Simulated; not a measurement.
**Se: energies, forces and stress near the listed structure**

A set of self-consistent runs on Se under random distortions, further strains and shifts, swapped elements, distortions that keep the symmetry, to map its energy surface near the listed cell.

Program: an electronic-structure code. Level of theory: DFT PBEsol, scalar-relativistic, plane waves, PAW. These are calculated values, not measurements.

### 1 The starting structure

Symmetry: Im-3m, No. 229, cubic system. Conventional cell: a = 3.407 Å, b = 3.407 Å, c = 3.407 Å, α = 90.00°, β = 90.00°, γ = 90.00°. Se (site symmetry m-3m) is surrounded by 8 Se at 2.95 Å.

Coordinates:

```cif
data_structure
_symmetry_space_group_name_H-M 'Im-3m'
_symmetry_Int_Tables_number 229
_cell_length_a 3.4069
_cell_length_b 3.4069
_cell_length_c 3.4069
_cell_angle_alpha 90.000
_cell_angle_beta 90.000
_cell_angle_gamma 90.000
_cell_volume 39.54
loop_
_atom_site_label
_atom_site_type_symbol
_atom_site_symmetry_multiplicity
_atom_site_Wyckoff_symbol
_atom_site_fract_x
_atom_site_fract_y
_atom_site_fract_z
_atom_site_occupancy
Se1 Se 2 a 0.00000 0.00000 0.00000 1
```

The structure comes from the Materials Project (structure only).

### 2 A random distortion, cell strained

What differs from the listed cell: strain xx, yy, zz, yz, xz, xy = -0.5, -0.1, +0.5, +0.6, -0.8, -1.0 %.

File input.yaml:

```yaml
crystal:
  lattice:
    - [-1.7263429643, 1.7284893095, 1.7362740697]
    - [1.6990196485, -1.7087293056, 1.68919075]
    - [1.692273992, 1.6746603333, -1.7165140658]
  atoms:
    - { symbol: Se, position: [0.0, 0.0, 0.0] }
basis:
  ecutwfc: 420
kpoints:
  mp_grid: { grid: [16, 16, 16] }
hamiltonian:
  xc: pbesol
scf:
  occupations: { method: gaussian, width: 0.1 }
output:
  forces: true
  stress: true
  eigenvalues: true
  write_density: true
  write_potential: true
  elf: true
  volumetric_format: npy
```

Launch:

```bash
$ dft run input.yaml --threads 1 --pin off --max-ram 1331MiB --backend cpu --events-out ev --progress --plain --runs-dir out
```

The program printed (excerpt; [...] marks lines left out):

```text
Warning: RAYON_NUM_THREADS=1 ignored (pool sized by the plan → 1); use --threads N
[...]
Pseudopotentials: kind: paw
Pseudopotential: Se, paw, valence charge 16, recommended cutoff 420 eV (normal), Se.paw
Functional definition: PBEsol
[...]
Crystal: 1 atoms, lattice volume = 19.763 Å³
Basis set: ecut = 420 eV, 377 PW (Γ), exchange–correlation on 48×40×40 points (8 copies of the dense FFT grid, shifted against one another)
Bands: 12, of which v1, the nominal top of the filled ones, is band 8 counted from 1 (7 counted from 0)
Symmetry: 2 space group operations
Space group: P-1 (ITA 2), of the structure as read, at distance tolerance 2.7e-5 Å
k-points: 2052 of 4096
[...]
SCF iter   1: F=—  HF=-5423.737661 eV  |F-HF|=—  |Δ(HF+E_count)|=         —  Δρ=1.91e-3  dr2=4.58e-4  ethr=1.77e-3  ⟨swp⟩=5.1  Hψ=146793  notcnv=0
[...]
SCF iter   6: F=-5423.737458 eV  HF=-5423.737458 eV  |F-HF|=2.59e-9  |Δ(HF+E_count)|=   8.49e-8  Δρ=5.27e-6  dr2=2.44e-9  ethr=4.45e-10  ⟨swp⟩=8.6  Hψ=162917  notcnv=0
[...]
SCF converged after 6 iterations
Free energy (F): -5423.737458 eV
[...]
E sigma→0 (E₀):  -5423.734645 eV
Entropy (-TS):   -0.005627 eV (-5.627 meV/atom)
Fermi energy:    11.569530 eV
[...]
--- Forces (eV/Å), atoms counted from 1 ---
  atom   1  Se     0.00000000     0.00000000     0.00000000
[...]
--- Stress (GPa, compression-positive) ---
       -1.992128      -1.187590      -0.977845
       -1.187590      -2.093618       0.724862
       -0.977845       0.724863      -2.282676
  P = ⅓ Tr σ = -2.1228 GPa (-21.228 kbar)
--- Band table (eV; the first three rows and the last of 2052) ---
  k-point 0: bands = ["-36.9459", "-36.9437", "-36.9287", "-36.9270", "-36.9262", "-4.8421", "14.4580", "14.7294", "14.8078", "22.8678", "23.8845", "24.0443"]
[...]
```

It took 96 s on 1 thread of an x86-64 CPU, shared host; peak memory 0.71 GiB.

Density in a lattice plane of the grid's cell (edges 3.00 and 2.94 Å, at 0.000 of the third edge), which holds Se.

Ten even steps from '0' (0.10 e/Å³) to '9' (45.38 e/Å³):
```
753110000000000000001356
432100000000000000001244
210000000000000000001122
000000000000000000000000
000000000000000000000000
000000000000000000000000
000000000000000000000000
000000000000000000000000
000000000000000000000000
000000000000000000000000
000000000000000000000000
000000000000000000000000
000000000000000000000000
000000000000000000000000
000000000000000000000000
000000000000000000000000
222110000000000000000001
444210000000000000000123
765310000000000000001135
985310000000000000001358
```
Columns run along the first of these edges and rows up along the second, over one cell in 24 and 20 even steps from the bottom left corner. Atoms in the plane (fractional): Se at (0.00, 0.00).

ELF in the same plane.

Ten even steps from ' ' (0.09) to '@' (0.78):
```
..::==**%%@@@@@@%%**++----==**%%@@@@@@%%##==::..
--==**%%@@@@@@%%##++==----==**%%@@@@@@%%##++==--
**##%%@@@@@@@@##**==--::--++##%%@@@@@@@@%%##**++
%%@@@@@@@@@@%%**==--::::--==**%%@@@@@@@@@@%%%%%%
@@@@@@@@%%##**==::......::==**##%%@@@@@@@@@@@@@@
@@@@%%%%##**==::....  ..::--++**%%%%@@@@@@@@@@@@
%%%%##**++==::..        ..::==++**##%%%%%%@@@@%%
##**++==--::..            ..::--++**############
++====--::::....            ..::--====++++++++++
========------::....          ....::------======
++++++++++++====--::..            ....::::--====
##############**++--::..            ..::--==++**
%%%%@@@@%%%%%%##**++==::..        ..::==++**##%%
@@@@@@@@@@@@@@%%%%**++--::..  ....::==**##%%%%@@
@@@@@@@@@@@@@@@@%%##**==::......::==**##%%@@@@@@
%%%%%%%%@@@@@@@@@@%%**==--::::--==**%%@@@@@@@@@@
**++**##%%@@@@@@@@%%##++--::--==**##@@@@@@@@%%##
----==++##%%@@@@@@%%**==----==++##%%@@@@@@%%**==
....::==##%%@@@@@@%%**==----++**%%@@@@@@%%**==::
  ..::++##@@@@@@@@##**==--==**##@@@@@@@@##++::..
```
Columns run along the first of these edges and rows up along the second, over one cell in 24 and 20 even steps from the bottom left corner. Atoms in the plane (fractional): Se at (0.00, 0.00).

Both are smooth fields of the valence electrons: close to the nuclei they are not physical.

The highest ELF values outside the cores: 0.79 in the shell around Se, 0.8 Å from Se.

### 3 A change within a subgroup

Against the listed cell: strain xx, yy, zz, yz, xz, xy = -1.3, +7.7, -1.3, +2.1, -0.7, +2.1 %.

File input.yaml:

```yaml
crystal:
  lattice:
    - [-1.6582390887, 1.8349889169, 1.7285233785]
    - [1.6348337047, -1.7647046271, 1.6348337047]
    - [1.7285233785, 1.8349889169, -1.6582390887]
  atoms:
    - { symbol: Se, position: [0.0, 0.0, 0.0] }
basis:
  ecutwfc: 420
kpoints:
  mp_grid: { grid: [14, 16, 14] }
hamiltonian:
  xc: pbesol
scf:
  occupations: { method: gaussian, width: 0.1 }
output:
  forces: true
  stress: true
  eigenvalues: true
  populations: true
```

Launch:

```bash
$ dft run input.yaml --threads 1 --pin off --max-ram 1331MiB --backend cpu --events-out ev --progress --plain --runs-dir out
```

The program printed (excerpt; [...] marks lines left out):

```text
Warning: RAYON_NUM_THREADS=1 ignored (pool sized by the plan → 1); use --threads N
[...]
[... 3 set-up lines as earlier in the session ...]
[...]
Crystal: 1 atoms, lattice volume = 20.740 Å³
Basis set: ecut = 420 eV, 405 PW (Γ), exchange–correlation on 48×40×48 points (8 copies of the dense FFT grid, shifted against one another)
Bands: 12, of which v1, the nominal top of the filled ones, is band 8 counted from 1 (7 counted from 0)
Symmetry: 4 space group operations
Space group: C2/m (ITA 12), of the structure as read, at distance tolerance 2.7e-5 Å
k-points: 849 of 3136
[...]
SCF iter   1: F=—  HF=-5423.706134 eV  |F-HF|=—  |Δ(HF+E_count)|=         —  Δρ=1.96e-3  dr2=5.70e-4  ethr=1.77e-3  ⟨swp⟩=5.1  Hψ=60762  notcnv=0
[...]
SCF iter   6: F=-5423.705942 eV  HF=-5423.705942 eV  |F-HF|=2.05e-9  |Δ(HF+E_count)|=   2.21e-9  Δρ=3.05e-6  dr2=1.51e-9  ethr=1.36e-10  ⟨swp⟩=2.5  Hψ=36090  notcnv=0
[...]
SCF converged after 6 iterations
Free energy (F): -5423.705942 eV
[...]
E sigma→0 (E₀):  -5423.704015 eV
Entropy (-TS):   -0.003855 eV (-3.855 meV/atom)
Fermi energy:    10.675611 eV
[...]
--- Forces (eV/Å), atoms counted from 1 ---
  atom   1  Se     0.00000000     0.00000000     0.00000000
[...]
--- Stress (GPa, compression-positive) ---
       -3.290944       1.154571       0.275317
        1.154571      -8.846122       1.154571
        0.275317       1.154571      -3.290944
  P = ⅓ Tr σ = -5.1427 GPa (-51.427 kbar)
--- Band table (eV; the first three rows and the last of 849) ---
  k-point 0: bands = ["-37.7559", "-37.7452", "-37.7366", "-37.7228", "-37.7218", "-5.2873", "13.1290", "13.4734", "14.0229", "21.0560", "22.5129", "22.8598"]
[...]
--- Löwdin populations: 1 site ---
  site symbol       q [e]
     0     Se     15.9503
  spilling = 0.003107 (of n_electrons = 16.000000)
```

It took 34 s on 1 thread of an x86-64 CPU, shared host; peak memory 0.48 GiB.

Per atom:

```
atom  Löwdin electrons
 Se1             15.95
```

### 4 Variant: ecutrho_ratio 8, dr2_threshold 1.0e-09, mixing.algorithm anderson, mixing.beta 0.05, mixing.ndim 8

input.yaml, as its differences from that of step 3:

```diff
@@ -9,2 +9,3 @@
   ecutwfc: 420
+  ecutrho_ratio: 8
 kpoints:
@@ -15,6 +16,7 @@
   occupations: { method: gaussian, width: 0.1 }
+  convergence: { dr2_threshold: 1.0e-09 }
+  mixing: { algorithm: anderson, beta: 0.05, ndim: 8 }
 output:
   forces: true
+  eigenvalues: true
   stress: true
-  eigenvalues: true
-  populations: true
```

Launch:

```bash
$ dft run input.yaml --threads 1 --pin off --max-ram 1331MiB --backend cpu --events-out ev --progress --plain --runs-dir out
```

The program printed (excerpt; [...] marks lines left out):

```text
Warning: output.stress: scf.convergence.dr2_threshold = 1e-9 eV is looser than the 1e-10 eV advised for a printed stress (1e-10 eV for each atom of the cell: 1). What an SCF threshold leaves in a stress goes as its square root, and in the free energy as the threshold itself, and one [...]
Warning: RAYON_NUM_THREADS=1 ignored (pool sized by the plan → 1); use --threads N
[...]
[... 3 set-up lines as earlier in the session ...]
[...]
Crystal: 1 atoms, lattice volume = 20.740 Å³
Basis set: ecut = 420 eV, 405 PW (Γ), exchange–correlation on 60×60×60 points (8 copies of the dense FFT grid, shifted against one another)
Bands: 12, of which v1, the nominal top of the filled ones, is band 8 counted from 1 (7 counted from 0)
[... 2 set-up lines as earlier in the session ...]
k-points: 849 of 3136
[...]
SCF iter   1: F=—  HF=-5423.706126 eV  |F-HF|=—  |Δ(HF+E_count)|=         —  Δρ=1.97e-3  dr2=5.70e-4  ethr=1.77e-3  ⟨swp⟩=5.1  Hψ=60762  notcnv=0
[...]
SCF iter  12: F=-5423.705930 eV  HF=-5423.705930 eV  |F-HF|=6.51e-10  |Δ(HF+E_count)|=  3.66e-10  Δρ=1.37e-6  dr2=1.83e-10  ethr=1.00e-12  ⟨swp⟩=4.6  Hψ=35652  notcnv=0
[...]
SCF converged after 12 iterations
Stability not checked: this state was not tested for a lower state beside it, because the mixer in use, unlike msr1, does not test its closes by its own steps (another_mixer; see scf.mixing.algorithm and scf.lower_state_search)
Free energy (F): -5423.705930 eV
[...]
E sigma→0 (E₀):  -5423.704002 eV
Entropy (-TS):   -0.003855 eV (-3.855 meV/atom)
Fermi energy:    10.675634 eV
[...]
--- Forces (eV/Å), atoms counted from 1 ---
  atom   1  Se     0.00000000     0.00000000     0.00000000
[...]
--- Stress (GPa, compression-positive) ---
       -3.290889       1.154563       0.275317
        1.154564      -8.846044       1.154564
        0.275317       1.154563      -3.290889
  P = ⅓ Tr σ = -5.1426 GPa (-51.426 kbar)
--- Band table (eV; the first three rows and the last of 849) ---
  k-point 0: bands = ["-37.7558", "-37.7452", "-37.7365", "-37.7228", "-37.7218", "-5.2873", "13.1290", "13.4734", "14.0230", "21.0560", "22.5129", "22.8598"]
[...]
```

Wall time 41 s (1 thread of an x86-64 CPU, shared host); peak memory 0.51 GiB.

| run | ending | energy change | pressure (GPa) | gap (eV) | force (eV/Å) | cycles | time |
| --- | --- | --- | --- | --- | --- | --- | --- |
| step 3 | converged | 0 | -5.1 | 0.00 | 0.00 | 6 | 34 s |
| variant | converged | 0.0 meV/atom | -5.1 | 0.00 | 0.00 | 12 | 41 s |

Changing the numerical grids, convergence setting and mixing leaves the energy as it was (0.0 meV/atom).

### 5 Substitution of an element: Se → O, first probe

What differs from the listed cell: O takes all sites of Se, and lengths are scaled by 0.730 as a first guess of the size; strain xx, yy, zz, yz, xz, xy = -0.2, -0.2, -0.2, +0.0, +0.0, +0.0 %.

File input.yaml:

```yaml
crystal:
  lattice:
    - [-1.2413164629, 1.2413164629, 1.2413164629]
    - [1.2413164629, -1.2413164629, 1.2413164629]
    - [1.2413164629, 1.2413164629, -1.2413164629]
  atoms:
    - { symbol: O, position: [0.0, 0.0, 0.0] }
basis:
  ecutwfc: 420
kpoints:
  mp_grid: { grid: [10, 10, 10] }
hamiltonian:
  xc: pbesol
scf:
  occupations: { method: gaussian, width: 0.1 }
output:
  forces: true
  stress: true
  eigenvalues: true
```

Launch:

```bash
$ dft run input.yaml --threads 1 --pin off --max-ram 1331MiB --backend cpu --events-out ev --progress --plain --runs-dir out
```

The program printed (excerpt; [...] marks lines left out):

```text
[...]
SCF converged after 6 iterations
Free energy (F): -555.865509 eV
[...]
E sigma→0 (E₀):  -555.860584 eV
Entropy (-TS):   -0.009850 eV (-9.850 meV/atom)
Fermi energy:    5.394223 eV
[...]
--- Forces (eV/Å), atoms counted from 1 ---
  atom   1  O      0.00000000    -0.00000000     0.00000000
[...]
--- Stress (GPa, compression-positive) ---
       -5.812520      -0.000000       0.000000
       -0.000000      -5.812520      -0.000000
        0.000000       0.000000      -5.812520
  P = ⅓ Tr σ = -5.8125 GPa (-58.125 kbar)
--- Band table (eV; the first three rows and the last of 47) ---
  k-point 0: bands = ["-16.0908", "7.4315", "7.4315", "7.4315", "24.3003", "41.7592", "41.7592"]
[...]
```

Run time: 1.1 s. Hardware: 1 thread of an x86-64 CPU, shared host; peak memory 0.26 GiB.

### 6 One element swapped: Se → O

input.yaml, as its differences from that of step 5:

```diff
@@ -10,3 +10,3 @@
 kpoints:
-  mp_grid: { grid: [10, 10, 10] }
+  mp_grid: { grid: [24, 24, 24] }
 hamiltonian:
```

Launch:

```bash
$ dft run input.yaml --threads 1 --pin off --max-ram 1331MiB --backend cpu --events-out ev --progress --plain --runs-dir out
```

The program printed (excerpt; [...] marks lines left out):

```text
Warning: RAYON_NUM_THREADS=1 ignored (pool sized by the plan → 1); use --threads N
[...]
[... 1 set-up line as earlier in the session ...]
Pseudopotential: O, paw, valence charge 6, recommended cutoff 420 eV (normal), O.paw
[... 1 set-up line as earlier in the session ...]
[...]
Crystal: 1 atoms, lattice volume = 7.651 Å³
Basis set: ecut = 420 eV, 141 PW (Γ), exchange–correlation on 30×30×30 points (8 copies of the dense FFT grid, shifted against one another)
Bands: 7, of which v1, the nominal top of the filled ones, is band 3 counted from 1 (2 counted from 0)
Symmetry: 48 space group operations
Space group: Im-3m (ITA 229), of the structure as read, at distance tolerance 2.0e-5 Å
k-points: 413 of 13824
[...]
SCF iter   1: F=—  HF=-555.895540 eV  |F-HF|=—  |Δ(HF+E_count)|=         —  Δρ=1.40e-2  dr2=8.22e-3  ethr=1.77e-3  ⟨swp⟩=5.0  Hψ=20110  notcnv=0
[...]
SCF iter   6: F=-555.891661 eV  HF=-555.891661 eV  |F-HF|=2.35e-9  |Δ(HF+E_count)|=   6.09e-8  Δρ=8.38e-6  dr2=3.19e-9  ethr=1.67e-9  ⟨swp⟩=4.1  Hψ=12199  notcnv=0
[...]
SCF converged after 6 iterations
Free energy (F): -555.891661 eV
[...]
E sigma→0 (E₀):  -555.889747 eV
Entropy (-TS):   -0.003829 eV (-3.829 meV/atom)
Fermi energy:    5.528623 eV
[...]
--- Forces (eV/Å), atoms counted from 1 ---
  atom   1  O      0.00000000    -0.00000000     0.00000000
[...]
--- Stress (GPa, compression-positive) ---
       -7.644951      -0.000000      -0.000000
        0.000000      -7.644951      -0.000000
       -0.000000       0.000000      -7.644951
  P = ⅓ Tr σ = -7.6450 GPa (-76.450 kbar)
--- Band table (eV; the first three rows and the last of 413) ---
  k-point 0: bands = ["-16.0957", "7.4230", "7.4230", "7.4230", "24.2975", "41.7565", "41.7565"]
[...]
```

It took 4.5 s on 1 thread of an x86-64 CPU, shared host; peak memory 0.3 GiB.

### 7 A distortion that keeps the symmetry

Against the listed cell: strain xx, yy, zz, yz, xz, xy = +4.6, +4.6, +4.6, +0.0, +0.0, +0.0 %.

File input.yaml:

```yaml
crystal:
  lattice:
    - [-1.7815858029, 1.7815858029, 1.7815858029]
    - [1.7815858029, -1.7815858029, 1.7815858029]
    - [1.7815858029, 1.7815858029, -1.7815858029]
  atoms:
    - { symbol: Se, position: [0.0, 0.0, 0.0] }
basis:
  ecutwfc: 420
kpoints:
  mp_grid: { grid: [18, 18, 18] }
hamiltonian:
  xc: pbesol
scf:
  occupations: { method: gaussian, width: 0.1 }
output:
  forces: true
  stress: true
  eigenvalues: true
```

Launch:

```bash
$ dft run input.yaml --threads 1 --pin off --max-ram 1331MiB --backend cpu --events-out ev --progress --plain --runs-dir out
```

The program printed (excerpt; [...] marks lines left out):

```text
Warning: RAYON_NUM_THREADS=1 ignored (pool sized by the plan → 1); use --threads N
[...]
[... 3 set-up lines as earlier in the session ...]
[...]
Crystal: 1 atoms, lattice volume = 22.619 Å³
Basis set: ecut = 420 eV, 429 PW (Γ), exchange–correlation on 48×48×48 points (8 copies of the dense FFT grid, shifted against one another)
Bands: 12, of which v1, the nominal top of the filled ones, is band 8 counted from 1 (7 counted from 0)
[... 1 set-up line as earlier in the session ...]
Space group: Im-3m (ITA 229), of the structure as read, at distance tolerance 2.8e-5 Å
k-points: 195 of 5832
[...]
SCF iter   1: F=—  HF=-5423.634146 eV  |F-HF|=—  |Δ(HF+E_count)|=         —  Δρ=1.44e-3  dr2=2.98e-4  ethr=1.77e-3  ⟨swp⟩=5.0  Hψ=13875  notcnv=0
[...]
SCF iter   6: F=-5423.634031 eV  HF=-5423.634031 eV  |F-HF|=2.42e-10  |Δ(HF+E_count)|=   5.16e-8  Δρ=3.43e-6  dr2=2.21e-9  ethr=6.25e-10  ⟨swp⟩=5.1  Hψ=10753  notcnv=0
[...]
SCF converged after 6 iterations
Free energy (F): -5423.634031 eV
[...]
E sigma→0 (E₀):  -5423.632489 eV
Entropy (-TS):   -0.003084 eV (-3.084 meV/atom)
Fermi energy:    9.264986 eV
[...]
--- Forces (eV/Å), atoms counted from 1 ---
  atom   1  Se     0.00000000    -0.00000000     0.00000000
[...]
--- Stress (GPa, compression-positive) ---
       -9.596140       0.000000      -0.000000
       -0.000000      -9.596140      -0.000000
       -0.000000       0.000000      -9.596140
  P = ⅓ Tr σ = -9.5961 GPa (-95.961 kbar)
--- Band table (eV; the first three rows and the last of 195) ---
  k-point 0: bands = ["-39.0889", "-39.0889", "-39.0889", "-39.0845", "-39.0845", "-6.0223", "11.6938", "11.6938", "11.6938", "18.9097", "21.4603", "21.4603"]
[...]
```

Run time: 7.5 s. Hardware: 1 thread of an x86-64 CPU, shared host; peak memory 0.35 GiB.

(Part 1 of 2 ends here.)
